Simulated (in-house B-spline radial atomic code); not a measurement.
# Es⁵⁺: excited configurations

How much energy does it take to promote electrons of Es⁵⁺ to other shells? Each configuration is solved by itself and compared with the reference.

Method: Dirac-Hartree-Fock, average of configuration, Fermi nucleus, basis-set limit. Code: in-house B-spline radial atomic code version 1.

**1. The system**

```
element       : einsteinium (Z = 99)
charge        : +5
electrons     : 94
configuration : [Rn] 5f8
Hamiltonian   : Dirac-Coulomb
nucleus       : Fermi, rms radius 5.850 fm
```

Outer shells as boxes (Hund's rule):

[Rn] 5f8
```
[Rn] core
5f [↑↓][↑ ][↑ ][↑ ][↑ ][↑ ][↑ ]
```

The boxes draw the filling by Hund's rule, which heavy ions in jj coupling don't follow; these runs average over all states of the configuration.

Input settings:

```ini
Z = 99
electrons = 94.0
configuration = [Rn] 5f8
hamiltonian = dirac
method = hf
spin_polarised = False
nucleus = fermi
rms_radius = 5.850476623640732
mass_number = 252
atomic_mass = 252.082979173
speed_of_light = 137.035999084
```

This reference run was done before. Its total energy is -33947.873548 hartree, and its levels are (the highest eight at most):

```
orbital  occupation  energy (eV)  <r> (bohr)
  5p3/2           4      -350.42      0.6760
  5d3/2           4      -226.54      0.7401
  5d5/2           6      -212.41      0.7664
  6s1/2           2      -131.24       1.247
  6p1/2           2      -102.49       1.347
  6p3/2           4      -84.188       1.543
  5f5/2     3.42857      -77.771      0.9986
  5f7/2     4.57143      -75.671       1.020
```

**2. [Xe] 4f14 5d10 5f8 6s2 6p5 8p1**

The settings differ from step 1 so:

```diff
@@ -2,3 +2,3 @@
 electrons = 94.0
-configuration = [Rn] 5f8
+configuration = [Xe] 4f14 5d10 5f8 6s2 6p5 8p1
 hamiltonian = dirac
```

The program writes no log. Results of the run, from its result record (rounded, main fields):

```text
status: converged
iterations: 10
energy [hartree]: {"total": -33945.4391901, "kinetic": 43353.2826578, "nuclear": -89036.4666297, "coulomb": 12266.1898911, "exact_exchange": -528.445109235}
breit [hartree]: {"gaunt": 55.11033, "retardation": -5.755459, "frequency_dependence": -1.436598}
qed [hartree]: {"self_energy": 46.99739, "uehling": -13.21128, "wichmann_kroll": 0.7599564}
recoil [hartree]: 0.04031546
total_with_corrections [hartree]: -33862.9345418
orbitals [hartree, bohr; first row names the columns]:
  - ["name", "occ", "eps", "<r>"]
  - ["1s1/2", 2.0, -5128.2556, 0.012201]
  - ["2s1/2", 2.0, -995.3462, 0.050299]
  - ["2p1/2", 2.0, -961.53938, 0.040311]
  - ["2p3/2", 4.0, -757.41817, 0.051506]
  - ["3s1/2", 2.0, -262.57717, 0.13138]
  - ["3p1/2", 2.0, -247.11901, 0.12295]
  - ["3p3/2", 4.0, -198.7556, 0.1429]
  - ["3d3/2", 4.0, -174.84964, 0.12287]
  - ["3d5/2", 6.0, -165.55103, 0.12863]
  - ["4s1/2", 2.0, -73.593003, 0.28369]
  - ["4p1/2", 2.0, -66.411404, 0.28097]
  - ["4p3/2", 4.0, -53.188725, 0.31809]
  - ["4d3/2", 4.0, -41.87809, 0.31231]
  - ["4d5/2", 6.0, -39.503801, 0.32317]
  - ["5s1/2", 2.0, -19.663626, 0.5815]
  - ["5p1/2", 2.0, -16.632729, 0.60032]
  - ["5p3/2", 4.0, -13.253852, 0.67673]
  - ["4f5/2", 6.0, -24.593441, 0.30696]
  - ["4f7/2", 8.0, -23.946993, 0.31216]
  - ["5d3/2", 4.0, -8.7016695, 0.73903]
  - ["5d5/2", 6.0, -8.1830354, 0.76526]
  - ["5f5/2", 3.4286, -3.2216671, 0.98627]
  - ["5f7/2", 4.5714, -3.1446497, 1.0062]
  - ["6s1/2", 2.0, -5.1228539, 1.2348]
  - ["6p1/2", 1.6667, -4.0887114, 1.3307]
  - ["6p3/2", 3.3333, -3.4003807, 1.5145]
  - ["8p1/2", 0.33333, -0.89555906, 4.9705]
  - ["8p3/2", 0.66667, -0.83528331, 5.3367]
sum_r [bohr^k]: {"-1": 899.6274, "1": 48.23396, "2": 68.67377}
energy_minus_base [hartree]: 2.43435829
energy_minus_base_with_corrections [hartree]: 2.42910428
```

It took 1.9 s on 1 thread, shared host.

energy_minus_base is the energy less that of the reference run.

**3. [Xe] 4f14 5d9 5f8 5g1 6s2 6p6**

The settings differ from step 2 so:

```diff
@@ -2,3 +2,3 @@
 electrons = 94.0
-configuration = [Xe] 4f14 5d10 5f8 6s2 6p5 8p1
+configuration = [Xe] 4f14 5d9 5f8 5g1 6s2 6p6
 hamiltonian = dirac
```

Result record:

```text
status: converged
iterations: 10
energy [hartree]: {"total": -33940.7572122, "kinetic": 43349.9351272, "nuclear": -89004.4819227, "coulomb": 12241.1007473, "exact_exchange": -527.311163973}
breit [hartree]: {"gaunt": 55.10954, "retardation": -5.755143, "frequency_dependence": -1.437204}
qed [hartree]: {"self_energy": 47.00076, "uehling": -13.21203, "wichmann_kroll": 0.7600029}
recoil [hartree]: 0.04032527
total_with_corrections [hartree]: -33858.2509715
orbitals [hartree, bohr; first row names the columns]:
  - ["name", "occ", "eps", "<r>"]
  - ["1s1/2", 2.0, -5128.5943, 0.012201]
  - ["2s1/2", 2.0, -995.69851, 0.050298]
  - ["2p1/2", 2.0, -961.89162, 0.04031]
  - ["2p3/2", 4.0, -757.76996, 0.051505]
  - ["3s1/2", 2.0, -262.90617, 0.13137]
  - ["3p1/2", 2.0, -247.45077, 0.12294]
  - ["3p3/2", 4.0, -199.08277, 0.1429]
  - ["3d3/2", 4.0, -175.17907, 0.12287]
  - ["3d5/2", 6.0, -165.87927, 0.12863]
  - ["4s1/2", 2.0, -73.90072, 0.28366]
  - ["4p1/2", 2.0, -66.718482, 0.28093]
  - ["4p3/2", 4.0, -53.493075, 0.31801]
  - ["4d3/2", 4.0, -42.17576, 0.31255]
  - ["4d5/2", 6.0, -39.800596, 0.32344]
  - ["5s1/2", 2.0, -19.899559, 0.58]
  - ["5p1/2", 2.0, -16.848146, 0.59792]
  - ["5p3/2", 4.0, -13.442022, 0.67322]
  - ["4f5/2", 6.0, -24.896744, 0.30678]
  - ["4f7/2", 8.0, -24.249931, 0.31197]
  - ["5d3/2", 3.6, -8.9096531, 0.73463]
  - ["5d5/2", 5.4, -8.3844895, 0.76]
  - ["5f5/2", 3.4286, -3.3529741, 0.96655]
  - ["5f7/2", 4.5714, -3.2701862, 0.98525]
  - ["5g7/2", 0.44444, -0.73066122, 4.403]
  - ["5g9/2", 0.55556, -0.73121014, 4.3949]
  - ["6s1/2", 2.0, -5.2513159, 1.2242]
  - ["6p1/2", 2.0, -4.1614981, 1.3156]
  - ["6p3/2", 4.0, -3.4421038, 1.4962]
sum_r [bohr^k]: {"-1": 899.3043, "1": 47.76178, "2": 60.63717}
energy_minus_base [hartree]: 7.11633621
energy_minus_base_with_corrections [hartree]: 7.11267454
```

Run time: 1.9 s. Hardware: 1 thread, shared host.

**4. [Xe] 4f14 5d10 5f8 6s2 6p5 9p1**

The settings differ from step 3 so:

```diff
@@ -2,3 +2,3 @@
 electrons = 94.0
-configuration = [Xe] 4f14 5d9 5f8 5g1 6s2 6p6
+configuration = [Xe] 4f14 5d10 5f8 6s2 6p5 9p1
 hamiltonian = dirac
```

Result record:

```text
status: converged
iterations: 10
energy [hartree]: {"total": -33945.1564802, "kinetic": 43352.9673055, "nuclear": -89029.4994253, "coulomb": 12259.8113683, "exact_exchange": -528.435728645}
breit [hartree]: {"gaunt": 55.11, "retardation": -5.755411, "frequency_dependence": -1.436583}
qed [hartree]: {"self_energy": 46.99735, "uehling": -13.21128, "wichmann_kroll": 0.7599562}
recoil [hartree]: 0.04031506
total_with_corrections [hartree]: -33862.6521285
orbitals [hartree, bohr; first row names the columns]:
  - ["name", "occ", "eps", "<r>"]
  - ["1s1/2", 2.0, -5128.3258, 0.012201]
  - ["2s1/2", 2.0, -995.41577, 0.050299]
  - ["2p1/2", 2.0, -961.60904, 0.040311]
  - ["2p3/2", 4.0, -757.4877, 0.051506]
  - ["3s1/2", 2.0, -262.64626, 0.13138]
  - ["3p1/2", 2.0, -247.18811, 0.12295]
  - ["3p3/2", 4.0, -198.82466, 0.1429]
  - ["3d3/2", 4.0, -174.91879, 0.12287]
  - ["3d5/2", 6.0, -165.62016, 0.12863]
  - ["4s1/2", 2.0, -73.661829, 0.28369]
  - ["4p1/2", 2.0, -66.480205, 0.28097]
  - ["4p3/2", 4.0, -53.257488, 0.31809]
  - ["4d3/2", 4.0, -41.946925, 0.31231]
  - ["4d5/2", 6.0, -39.572625, 0.32317]
  - ["5s1/2", 2.0, -19.731905, 0.5815]
  - ["5p1/2", 2.0, -16.700969, 0.60032]
  - ["5p3/2", 4.0, -13.322001, 0.67672]
  - ["4f5/2", 6.0, -24.662301, 0.30696]
  - ["4f7/2", 8.0, -24.015852, 0.31216]
  - ["5d3/2", 4.0, -8.7698055, 0.73899]
  - ["5d5/2", 6.0, -8.2511466, 0.76521]
  - ["5f5/2", 3.4286, -3.2892334, 0.98584]
  - ["5f7/2", 4.5714, -3.212173, 1.0057]
  - ["6s1/2", 2.0, -5.1889831, 1.2346]
  - ["6p1/2", 1.6667, -4.1544459, 1.3304]
  - ["6p3/2", 3.3333, -3.4653555, 1.5138]
  - ["9p1/2", 0.33333, -0.59439994, 7.4948]
  - ["9p3/2", 0.66667, -0.56168248, 7.9383]
sum_r [bohr^k]: {"-1": 899.557, "1": 50.8021, "2": 105.9693}
energy_minus_base [hartree]: 2.7170682
energy_minus_base_with_corrections [hartree]: 2.71151761
```

It took 1.9 s on 1 thread, shared host.

Radial density 4πr²n(r) and radial functions P(r) = rR(r):

```
r (bohr)      4πr²n    5f7/2    6p3/2    9p3/2
 0.00195      72.49   0.0000   0.0059   0.0013
 0.00322      113.2   0.0000   0.0142   0.0032
 0.00533      150.6   0.0000   0.0325   0.0073
 0.00882      159.1   0.0001   0.0692   0.0155
  0.0146      140.4   0.0008   0.1292   0.0289
  0.0241      160.6   0.0045   0.1878   0.0420
  0.0399      194.5   0.0233   0.1495   0.0334
  0.0661      158.7   0.0978  -0.0881  -0.0198
   0.109      192.7   0.2962  -0.2588  -0.0577
   0.181      124.3   0.5526   0.1501   0.0343
   0.299      133.0   0.3683   0.2689   0.0578
   0.495      51.56  -0.5211  -0.5005  -0.1123
   0.819      35.49  -1.0946   0.0749   0.0442
    1.35      12.58  -0.7162   0.9804   0.1468
    2.24      1.382  -0.1852   0.4776  -0.2411
    3.71    0.04415  -0.0122   0.0388   0.1494
    6.14    0.01251  -0.0001   0.0002  -0.0396
    10.2     0.1167   0.0000  -0.0001  -0.3594
    16.8  0.0001010   0.0000   0.0000  -0.0114
    27.8  1.030e-10   0.0000   0.0000   0.0000
```

On the record's full grid the radial density has clear maxima near r = 0.0069, 0.040, 0.11, 0.23, 4.8, 7.9 bohr.

**5. Run with [Xe] 4f13 5d10 5f8 6s2 6p6 7d1**

The settings differ from step 4 so:

```diff
@@ -2,3 +2,3 @@
 electrons = 94.0
-configuration = [Xe] 4f14 5d10 5f8 6s2 6p5 9p1
+configuration = [Xe] 4f13 5d10 5f8 6s2 6p6 7d1
 hamiltonian = dirac
```

Result record:

```text
status: converged
iterations: 11
energy [hartree]: {"total": -33925.6841392, "kinetic": 43338.4697974, "nuclear": -88929.7398133, "coulomb": 12190.8086161, "exact_exchange": -525.222739395}
breit [hartree]: {"gaunt": 55.12366, "retardation": -5.758971, "frequency_dependence": -1.438166}
qed [hartree]: {"self_energy": 47.00805, "uehling": -13.21329, "wichmann_kroll": 0.7600755}
recoil [hartree]: 0.04033256
total_with_corrections [hartree]: -33843.1624524
orbitals [hartree, bohr; first row names the columns]:
  - ["name", "occ", "eps", "<r>"]
  - ["1s1/2", 2.0, -5129.3711, 0.012201]
  - ["2s1/2", 2.0, -996.5597, 0.050301]
  - ["2p1/2", 2.0, -962.73108, 0.040313]
  - ["2p3/2", 4.0, -758.63632, 0.051509]
  - ["3s1/2", 2.0, -263.87798, 0.13136]
  - ["3p1/2", 2.0, -248.41404, 0.12294]
  - ["3p3/2", 4.0, -200.04289, 0.14287]
  - ["3d3/2", 4.0, -176.13018, 0.12284]
  - ["3d5/2", 6.0, -166.83311, 0.12859]
  - ["4s1/2", 2.0, -74.621153, 0.28302]
  - ["4p1/2", 2.0, -67.435201, 0.2802]
  - ["4p3/2", 4.0, -54.117807, 0.31697]
  - ["4d3/2", 4.0, -42.795694, 0.31089]
  - ["4d5/2", 6.0, -40.397128, 0.3216]
  - ["5s1/2", 2.0, -20.124391, 0.57667]
  - ["5p1/2", 2.0, -17.072165, 0.59404]
  - ["5p3/2", 4.0, -13.60542, 0.6685]
  - ["4f5/2", 5.5714, -25.602844, 0.30413]
  - ["4f7/2", 7.4286, -24.946695, 0.30919]
  - ["5d3/2", 4.0, -9.0001967, 0.72802]
  - ["5d5/2", 6.0, -8.4602237, 0.75332]
  - ["5f5/2", 3.4286, -3.3908835, 0.9507]
  - ["5f7/2", 4.5714, -3.304575, 0.96937]
  - ["6s1/2", 2.0, -5.2416219, 1.2197]
  - ["6p1/2", 2.0, -4.1488524, 1.3107]
  - ["6p3/2", 4.0, -3.4267635, 1.4921]
  - ["7d3/2", 0.4, -1.0565318, 3.9185]
  - ["7d5/2", 0.6, -1.0367213, 4.0024]
sum_r [bohr^k]: {"-1": 898.5493, "1": 47.44953, "2": 56.71651}
energy_minus_base [hartree]: 22.1894092
energy_minus_base_with_corrections [hartree]: 22.2011937
```

It took 1.9 s on 1 thread, shared host.

**6. Run with [Xe] 4f14 5d10 5f8 6s2 6p5 10s1**

The settings differ from step 5 so:

```diff
@@ -2,3 +2,3 @@
 electrons = 94.0
-configuration = [Xe] 4f13 5d10 5f8 6s2 6p6 7d1
+configuration = [Xe] 4f14 5d10 5f8 6s2 6p5 10s1
 hamiltonian = dirac
```

Result record:

```text
status: converged
iterations: 11
energy [hartree]: {"total": -33945.0451263, "kinetic": 43352.889436, "nuclear": -89026.4472877, "coulomb": 12256.9448478, "exact_exchange": -528.432122353}
breit [hartree]: {"gaunt": 55.10982, "retardation": -5.755375, "frequency_dependence": -1.436553}
qed [hartree]: {"self_energy": 46.9976, "uehling": -13.21136, "wichmann_kroll": 0.7599605}
recoil [hartree]: 0.04031487
total_with_corrections [hartree]: -33862.5407286
orbitals [hartree, bohr; first row names the columns]:
  - ["name", "occ", "eps", "<r>"]
  - ["1s1/2", 2.0, -5128.3574, 0.012201]
  - ["2s1/2", 2.0, -995.44718, 0.050299]
  - ["2p1/2", 2.0, -961.64037, 0.040311]
  - ["2p3/2", 4.0, -757.51898, 0.051506]
  - ["3s1/2", 2.0, -262.67741, 0.13138]
  - ["3p1/2", 2.0, -247.21913, 0.12295]
  - ["3p3/2", 4.0, -198.85566, 0.1429]
  - ["3d3/2", 4.0, -174.94985, 0.12287]
  - ["3d5/2", 6.0, -165.65122, 0.12863]
  - ["4s1/2", 2.0, -73.692858, 0.28369]
  - ["4p1/2", 2.0, -66.511057, 0.28097]
  - ["4p3/2", 4.0, -53.288325, 0.31809]
  - ["4d3/2", 4.0, -41.977819, 0.31231]
  - ["4d5/2", 6.0, -39.603516, 0.32317]
  - ["5s1/2", 2.0, -19.762749, 0.58149]
  - ["5p1/2", 2.0, -16.731545, 0.60032]
  - ["5p3/2", 4.0, -13.352569, 0.67673]
  - ["4f5/2", 6.0, -24.693207, 0.30696]
  - ["4f7/2", 8.0, -24.046757, 0.31216]
  - ["5d3/2", 4.0, -8.8004136, 0.73897]
  - ["5d5/2", 6.0, -8.2817599, 0.76519]
  - ["5f5/2", 3.4286, -3.3196178, 0.98569]
  - ["5f7/2", 4.5714, -3.2425432, 1.0055]
  - ["6s1/2", 2.0, -5.2190818, 1.2344]
  - ["6p1/2", 1.6667, -4.1839753, 1.3304]
  - ["6p3/2", 3.3333, -3.4947087, 1.5137]
  - ["10s1/2", 1.0, -0.46122227, 9.8177]
sum_r [bohr^k]: {"-1": 899.5261, "1": 52.82738, "2": 145.5338}
energy_minus_base [hartree]: 2.82842209
energy_minus_base_with_corrections [hartree]: 2.82291744
```

Run time: 2 s. Hardware: 1 thread, shared host.

**7. Configuration [Xe] 4f14 5d10 5f8 6s2 6p5 7f1**

The settings differ from step 6 so:

```diff
@@ -2,3 +2,3 @@
 electrons = 94.0
-configuration = [Xe] 4f14 5d10 5f8 6s2 6p5 10s1
+configuration = [Xe] 4f14 5d10 5f8 6s2 6p5 7f1
 hamiltonian = dirac
```

Result record:

```text
status: converged
iterations: 11
energy [hartree]: {"total": -33945.2612524, "kinetic": 43353.0006104, "nuclear": -89034.7919277, "coulomb": 12264.9713429, "exact_exchange": -528.441278072}
breit [hartree]: {"gaunt": 55.10941, "retardation": -5.755326, "frequency_dependence": -1.436551}
qed [hartree]: {"self_energy": 46.99722, "uehling": -13.21126, "wichmann_kroll": 0.7599549}
recoil [hartree]: 0.04031542
total_with_corrections [hartree]: -33862.7574839
orbitals [hartree, bohr; first row names the columns]:
  - ["name", "occ", "eps", "<r>"]
  - ["1s1/2", 2.0, -5128.2718, 0.012201]
  - ["2s1/2", 2.0, -995.36045, 0.050299]
  - ["2p1/2", 2.0, -961.55396, 0.040311]
  - ["2p3/2", 4.0, -757.4323, 0.051506]
  - ["3s1/2", 2.0, -262.58986, 0.13138]
  - ["3p1/2", 2.0, -247.13175, 0.12295]
  - ["3p3/2", 4.0, -198.76825, 0.1429]
  - ["3d3/2", 4.0, -174.86255, 0.12287]
  - ["3d5/2", 6.0, -165.56389, 0.12863]
  - ["4s1/2", 2.0, -73.605563, 0.28369]
  - ["4p1/2", 2.0, -66.423933, 0.28097]
  - ["4p3/2", 4.0, -53.201295, 0.31809]
  - ["4d3/2", 4.0, -41.890851, 0.31231]
  - ["4d5/2", 6.0, -39.516569, 0.32317]
  - ["5s1/2", 2.0, -19.676168, 0.58152]
  - ["5p1/2", 2.0, -16.645411, 0.60034]
  - ["5p3/2", 4.0, -13.266751, 0.67676]
  - ["4f5/2", 6.0, -24.60629, 0.30696]
  - ["4f7/2", 8.0, -23.959858, 0.31216]
  - ["5d3/2", 4.0, -8.7151067, 0.73902]
  - ["5d5/2", 6.0, -8.1965478, 0.76524]
  - ["5f5/2", 3.4286, -3.2354348, 0.98575]
  - ["5f7/2", 4.5714, -3.1584435, 1.0056]
  - ["6s1/2", 2.0, -5.1344447, 1.235]
  - ["6p1/2", 1.6667, -4.100511, 1.3312]
  - ["6p3/2", 3.3333, -3.4122847, 1.5151]
  - ["7f5/2", 0.42857, -0.67890327, 5.6957]
  - ["7f7/2", 0.57143, -0.67636054, 5.7239]
sum_r [bohr^k]: {"-1": 899.6104, "1": 48.73009, "2": 75.21889}
energy_minus_base [hartree]: 2.612296
energy_minus_base_with_corrections [hartree]: 2.60616214
```

It took 1.9 s on 1 thread, shared host.

**8. The excitation energies**

| net move | configuration | energy above the reference (eV) | with Breit, QED, recoil (eV) | largest <r> (bohr) |
| --- | --- | --- | --- | --- |
| 6p → 8p | [Xe] 4f14 5d10 5f8 6s2 6p5 8p1 | 66.242 | 66.099 | 5.34 |
| 6p → 7f | [Xe] 4f14 5d10 5f8 6s2 6p5 7f1 | 71.084 | 70.917 | 5.72 |
| 6p → 9p | [Xe] 4f14 5d10 5f8 6s2 6p5 9p1 | 73.935 | 73.784 | 7.94 |
| 6p → 10s | [Xe] 4f14 5d10 5f8 6s2 6p5 10s1 | 76.965 | 76.815 | 9.82 |
| 5d → 5g | [Xe] 4f14 5d9 5f8 5g1 6s2 6p6 | 193.65 | 193.55 | 4.40 |
| 4f → 7d | [Xe] 4f13 5d10 5f8 6s2 6p6 7d1 | 603.80 | 604.13 | 4.00 |

Quantum defects of the promoted electron, δ = n − ζ/√(−2ε) with ζ = 6 and ε its orbital energy in hartree:

| promotion | δ |
| --- | --- |
| 6p → 8p | 3.413 |
| 6p → 7f | 1.845 |
| 6p → 9p | 3.393 |
| 6p → 10s | 3.753 |
| 4f → 7d | 2.849 |

**Reading.** The lowest of them is 6p → 8p at 66.242 eV and the highest 4f → 7d at 603.80 eV. Koopmans' estimate of the ionisation threshold is 75.671 eV; 2 configurations exceed it by over 2 % and could autoionise. Two partly filled shells share a symmetry and can mix in the average, which may lower the energy, for: 6p → 8p; 6p → 7f; 6p → 9p; 4f → 7d. These are averages over configurations, without correlation, not spectroscopic levels.
